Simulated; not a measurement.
## MnCo: the effect of functional

The system is MnCo.

```
Co Mn
1.0
     2.83445    0.00000    0.00000
     0.00000    2.83445    0.00000
     0.00000    0.00000    2.83445
Co Mn
1 1
Cartesian
  1.4172 1.4172 1.4172
  0.0000 0.0000 0.0000
```

The cell comes from a database or a generator and needn't be the stable form of this composition.

The cell isn't the ideal one: volume scaled by 0.98.

Alike in all runs:

| Item | Value |
| --- | --- |
| Program | unnamed code |
| Task | single point |
| Potentials or basis | all-electron LAPW, scalar-relativistic |
| Cutoff | 315 eV (chosen from the basis error) |
| Basis error allowed | 0.001 eV/atom |
| k mesh | 9 × 9 × 9 |
| Occupations | fermi-dirac, width 0.05 eV |
| Spin | collinear spin, ferromagnetic start |
| Starting moments | [2.0, 4.0] μB |

**Question.** One run gave: pressure -5.5 GPa; moment 4.01 μB. Which functional did it use?
A. r2SCAN
B. PBEsol
C. LDA

**Answer.** B.

| functional | pressure (GPa) | moment (μB) |
| --- | --- | --- |
| LDA | -13.8 | 3.97 |
| PBEsol | -5.5 | 4.01 |
| r2SCAN | 1.8 | 4.05 |

Wall time of the runs with 2 atoms in the input: PBEsol single point, 24 s; LDA single point, 26 s; r2SCAN single point, 58 s. They ran on 2 threads of Intel Xeon Platinum 8259CL (Skylake/Cascade Lake). Each time covers all that its run computed. The hosts were shared with other jobs. The program was a development build.
